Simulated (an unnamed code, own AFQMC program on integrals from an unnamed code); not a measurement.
# CH3ClOSi (singlet): quantum Monte Carlo beside coupled cluster as a free ligand, def2-SVP

Aim: compute CH3ClOSi (singlet) with auxiliary-field quantum Monte Carlo on the same integrals as coupled cluster, and set the energies side by side.

The runs use the unnamed code, Gaussian basis, and an in-house AFQMC program on its integrals; all values are calculated; def2-SVP, frozen cores.

Plan: PBE (unrestricted); CCSD(T) on RHF; r2SCAN (unrestricted); PBE0 (unrestricted); B3LYP (unrestricted); CCSDT(Q) on RHF; wB97M-V (unrestricted); B2PLYP (unrestricted); Phaseless AFQMC, CISD trial on RHF; Phaseless AFQMC, single-determinant trial on RHF; UHF.

### Step 1. What is computed

The geometry is a PBE0/def2-SVP stationary point (not a proven minimum).

7 atoms, charge 0, spin multiplicity 1.

Atoms are counted from 1 here; the program's logs count them from 0.

Bond lengths: C1–Si2 1.849 Å, C1–H5 1.101 Å, C1–H6 1.098 Å, C1–H7 1.101 Å, Si2–Cl3 2.049 Å, Si2–O4 1.526 Å. Angles: Si2–C1–H5 109.8°, Si2–C1–H6 110.2°, Si2–C1–H7 109.8°, H5–C1–H6 109.8°, H5–C1–H7 107.4°, H6–C1–H7 109.8°, C1–Si2–Cl3 108.5°, C1–Si2–O4 128.6°, Cl3–Si2–O4 122.8°.

Coordinates:

```
C    -0.49092    0.98438    1.60396
Si   -1.04885   -0.05897    0.18271
Cl   -2.95970   -0.69803    0.55424
O    -0.28465   -0.42969   -1.08557
H    -1.17094    1.84158    1.72776
H     0.53266    1.34412    1.43213
H    -0.52809    0.39772    2.53506
```

### Step 2. PBE (unrestricted)

Contents of in.yaml:

```yaml
crystal:
  periodic: [false, false, false]
  atoms:
    - {symbol: C, position_ang: [-0.490921, 0.984375, 1.603964]}
    - {symbol: Si, position_ang: [-1.048848, -0.058975, 0.182705]}
    - {symbol: Cl, position_ang: [-2.959704, -0.698027, 0.554241]}
    - {symbol: O, position_ang: [-0.284652, -0.429695, -1.085566]}
    - {symbol: H, position_ang: [-1.170943, 1.841576, 1.727757]}
    - {symbol: H, position_ang: [0.532663, 1.344122, 1.432134]}
    - {symbol: H, position_ang: [-0.528094, 0.397725, 2.535065]}
basis:
  gaussian: {orbitals: def2-SVP}
magnetization: {spin_polarized: true, initial_magnetization: 0}
hamiltonian: {xc: {name: PBE}}
output: {orbitals: {seedname: orbitals}}
```

Command:

```console
> dft run in.yaml --threads 1 --pin off --events-out ev --progress --plain --max-ram 5632MiB --backend cpu
```

The program printed:

```text
Functional definition: PBE
  name "PBE"
  cite "Perdew, Burke & Ernzerhof, Phys. Rev. Lett. 77, 3865 (1996) doi:10.1103/PhysRevLett.77.3865"
  parent pbe
  parameter kappa = 0.804
  parameter beta = 0.06672455060314922
  exchange = pbe_x(kappa = kappa, mu = beta*pi^2/3)
  correlation = pbe_c(beta = beta)
866 factors; their error is unknown
mean field evaluation 1: about -23499.2065 eV, gradient 5.7e1 eV
mean field evaluation 2: about -23371.9498 eV, gradient 1.4e2 eV
mean field evaluation 4: about -23512.6327 eV, gradient 1.2e1 eV
mean field evaluation 8: about -23513.2933 eV, gradient 3.5e-1 eV
mean field evaluation 16: about -23513.2401 eV, gradient 2.0e-5 eV
mean field -23513.24005581 eV, -864.0956342044 hartree, gradient 2.0e-5 eV, S^2 0.000000; 0 other end points of the search recorded, 0 dependent functions left out
reference -23513.24008487 eV, -864.0956352724 hartree; 24, 24 occupied and 55, 55 virtual orbitals, 866 factors
Total energy: -23513.24008487 eV, -864.0956352724 hartree
```

It took 1.7 s on 1 thread of AMD EPYC 7R13 (Zen 3), shared host; peak memory 1.6 GiB.

From the report: ⟨S²⟩ of the determinant 0.000 (pure singlet: 0.00).

### Step 3. CCSD(T) on RHF

Changes to in.yaml since step 2:

```diff
@@ -12,4 +12,3 @@
   gaussian: {orbitals: def2-SVP}
-magnetization: {spin_polarized: true, initial_magnetization: 0}
-hamiltonian: {xc: {name: PBE}}
-output: {orbitals: {seedname: orbitals}}
+magnetization: {spin_polarized: false}
+correlation: {method: ccsd_t, electrons: outside_noble_gas, hamiltonian_folder: ham}
```

Command:

```console
> dft run in.yaml --threads 1 --pin off --events-out ev --progress --plain --max-ram 16896MiB --backend cuda --devices 0, --max-vram 18GiB
```

The program printed, shortened:

```text
Functional definition: HF
  name "HF"
  cite "Fock, Z. Phys. 61, 126 (1930) doi:10.1007/BF01340294"
  parent pbe
[...]
754 factors; integrals over basis functions are off by at most 1.1e-3 eV
[...]
mean field -23473.53630900 eV, -862.6365484213 hartree, gradient 1.7e-6 eV, S^2 0.000000; 0 other end points of the search recorded, 0 dependent functions left out
12 core orbitals not correlated: weight in the atoms' cores, before any rotation towards them, 1.000 or more for the frozen orbitals, at most 0.000 for the correlated occupied ones
reference -23473.53630900 eV, -862.6365484213 hartree; 12, 12 occupied and 55, 55 virtual orbitals, 754 factors
second order -15.12658738 eV of doubles, -0.00000000 eV of singles
cycle   1  -15.38092781 eV  change   -2.5e-1 eV  update   1.2e-1
[...]
cycle  10  -15.93181975 eV  change    1.0e-5 eV  update   1.7e-5
perturbative correction -0.47719591 eV, -0.0175366264 hartree
Total energy: -23489.94532466 eV, -863.2395686246 hartree
```

Wall time 2.2 s (1 × NVIDIA H100 80GB HBM3 with 1 thread of AMD EPYC 7R13 (Zen 3), shared host); peak host memory 1.6 GiB.

From the report: correlation -16.4090 eV; T1 0.018; largest double amplitude 0.07.

This run also writes the integrals to the folder ham.

### Step 4. r2SCAN (unrestricted)

Changes to in.yaml since step 3:

```diff
@@ -12,3 +12,3 @@
   gaussian: {orbitals: def2-SVP}
-magnetization: {spin_polarized: false}
-correlation: {method: ccsd_t, electrons: outside_noble_gas, hamiltonian_folder: ham}
+magnetization: {spin_polarized: true, initial_magnetization: 0}
+hamiltonian: {xc: {name: r2SCAN}}
```

Command:

```console
> dft run in.yaml --threads 1 --pin off --events-out ev --progress --plain --max-ram 5632MiB --backend cpu
```

The program printed:

```text
Functional definition: r2SCAN
  name "r2SCAN"
  cite "Furness, Kaplan, Ning, Perdew & Sun, J. Phys. Chem. Lett. 11, 8208 (2020) doi:10.1021/acs.jpclett.0c02405"
  cite "Furness, Kaplan, Ning, Perdew & Sun, J. Phys. Chem. Lett. 11, 9248 (2020) doi:10.1021/acs.jpclett.0c03077"
  parent r2scan
  parameter k0 = 0.174
  parameter k1 = 0.065
  parameter a1 = 4.9479
  exchange = r2scan_x(k0 = k0, k1 = k1, a1 = a1)
  correlation = r2scan_c
866 factors; their error is unknown
mean field evaluation 1: about -23511.0796 eV, gradient 5.3e1 eV
mean field evaluation 2: about -23416.4967 eV, gradient 1.3e2 eV
mean field evaluation 4: about -23522.4749 eV, gradient 1.0e1 eV
mean field evaluation 8: about -23522.9637 eV, gradient 1.5e-1 eV
mean field evaluation 16: about -23522.9095 eV, gradient 1.3e-4 eV
mean field -23522.90951035 eV, -864.4509801048 hartree, gradient 1.3e-5 eV, S^2 0.000000; 0 other end points of the search recorded, 0 dependent functions left out
reference -23522.90951846 eV, -864.4509804025 hartree; 24, 24 occupied and 55, 55 virtual orbitals, 866 factors
Total energy: -23522.90951846 eV, -864.4509804025 hartree
```

It took 4.4 s on 1 thread of AMD EPYC 7R13 (Zen 3), shared host; peak memory 1.6 GiB.

From the report: ⟨S²⟩ of the determinant 0.000 (pure singlet: 0.00).

### Step 5. PBE0 (unrestricted)

Changes to in.yaml since step 4:

```diff
@@ -13,2 +13,3 @@
 magnetization: {spin_polarized: true, initial_magnetization: 0}
-hamiltonian: {xc: {name: r2SCAN}}
+hamiltonian: {xc: {name: PBE0}}
+output: {orbitals: {seedname: orbitals}}
```

The command is unchanged.

The program printed:

```text
Functional definition: PBE0
  name "PBE0"
  cite "Adamo & Barone, J. Chem. Phys. 110, 6158 (1999) doi:10.1063/1.478522"
  cite "Perdew, Burke & Ernzerhof, Phys. Rev. Lett. 77, 3865 (1996) doi:10.1103/PhysRevLett.77.3865"
  parent pbe
  parameter a = 0.25
  parameter kappa = 0.804
  parameter beta = 0.06672455060314922
  exchange = (1 - a)*pbe_x(kappa = kappa, mu = beta*pi^2/3) + a*exact_x
  correlation = pbe_c(beta = beta)
754 factors; integrals over basis functions are off by at most 1.1e-3 eV
mean field evaluation 1: about -23505.4177 eV, gradient 4.8e1 eV
mean field evaluation 2: about -23452.2884 eV, gradient 1.1e2 eV
mean field evaluation 4: about -23514.7822 eV, gradient 6.6e0 eV
mean field evaluation 8: about -23515.0520 eV, gradient 1.2e-1 eV
mean field evaluation 16: about -23515.0521 eV, gradient 4.5e-5 eV
mean field -23515.05210676 eV, -864.1622258485 hartree, gradient 4.5e-5 eV, S^2 0.000000; 0 other end points of the search recorded, 0 dependent functions left out
reference -23515.05212857 eV, -864.1622266501 hartree; 24, 24 occupied and 55, 55 virtual orbitals, 754 factors
Total energy: -23515.05212857 eV, -864.1622266501 hartree
```

Run time: 2.6 s. Hardware: 1 thread of AMD EPYC 7R13 (Zen 3), shared host; peak memory 1.6 GiB.

From the report: ⟨S²⟩ of the determinant 0.000 (pure singlet: 0.00).

### Step 6. B3LYP (unrestricted)

Changes to in.yaml since step 5:

```diff
@@ -13,3 +13,2 @@
 magnetization: {spin_polarized: true, initial_magnetization: 0}
-hamiltonian: {xc: {name: PBE0}}
-output: {orbitals: {seedname: orbitals}}
+hamiltonian: {xc: {name: B3LYP}}
```

Launched as before.

The program printed, shortened:

```text
Functional definition: B3LYP
  name "B3LYP"
  cite "Stephens, Devlin, Chabalowski & Frisch, J. Phys. Chem. 98, 11623 (1994) doi:10.1021/j100096a001"
  cite "Becke, Phys. Rev. A 38, 3098 (1988) doi:10.1103/PhysRevA.38.3098"
  cite "Lee, Yang & Parr, Phys. Rev. B 37, 785 (1988) doi:10.1103/PhysRevB.37.785"
  cite "Vosko, Wilk & Nusair, Can. J. Phys. 58, 1200 (1980) doi:10.1139/p80-159"
[...]
754 factors; integrals over basis functions are off by at most 1.1e-3 eV
[...]
mean field -23526.85069437 eV, -864.5958159460 hartree, gradient 9.0e-6 eV, S^2 0.000000; 0 other end points of the search recorded, 0 dependent functions left out
reference -23526.85090882 eV, -864.5958238268 hartree; 24, 24 occupied and 55, 55 virtual orbitals, 754 factors
Total energy: -23526.85090882 eV, -864.5958238268 hartree
```

Wall time 2.5 s (1 thread of AMD EPYC 7R13 (Zen 3), shared host); peak memory 1.6 GiB.

From the report: ⟨S²⟩ of the determinant 0.000 (pure singlet: 0.00).

### Step 7. CCSDT(Q) on RHF

Changes to in.yaml since step 6:

```diff
@@ -12,3 +12,3 @@
   gaussian: {orbitals: def2-SVP}
-magnetization: {spin_polarized: true, initial_magnetization: 0}
-hamiltonian: {xc: {name: B3LYP}}
+magnetization: {spin_polarized: false}
+correlation: {method: ccsdt_q, electrons: outside_noble_gas}
```

Command:

```console
> dft run in.yaml --threads 1 --pin off --events-out ev --progress --plain --max-ram 16896MiB --backend cuda --devices 0, --max-vram 18GiB
```

The program printed, shortened:

```text
Functional definition: HF
  name "HF"
  cite "Fock, Z. Phys. 61, 126 (1930) doi:10.1007/BF01340294"
  parent pbe
[...]
1365 factors; integrals over basis functions are off by at most 1.8e-7 eV
[...]
mean field -23473.53646574 eV, -862.6365541814 hartree, gradient 1.6e-6 eV, S^2 0.000000; 0 other end points of the search recorded, 0 dependent functions left out
12 core orbitals not correlated: weight in the atoms' cores, before any rotation towards them, 1.000 or more for the frozen orbitals, at most 0.000 for the correlated occupied ones
reference -23473.53646574 eV, -862.6365541814 hartree; 12, 12 occupied and 55, 55 virtual orbitals, 1365 factors
second order -15.12663656 eV of doubles, -0.00000000 eV of singles
cycle   1  -15.38094024 eV  change   -2.5e-1 eV  update   1.4e-1
[...]
cycle  15  -16.44100526 eV  change   -9.4e-7 eV  update   1.9e-6
perturbative correction -0.04973462 eV, -0.0018277135 hartree
Total energy: -23490.02720562 eV, -863.2425776941 hartree
```

Run time: 10 s. Hardware: 1 × NVIDIA H100 80GB HBM3 with 1 thread of AMD EPYC 7R13 (Zen 3), shared host; peak host memory 1.6 GiB.

From the report: correlation -16.4907 eV; T1 0.018; largest double amplitude 0.08.

[end of part 1 of 2]
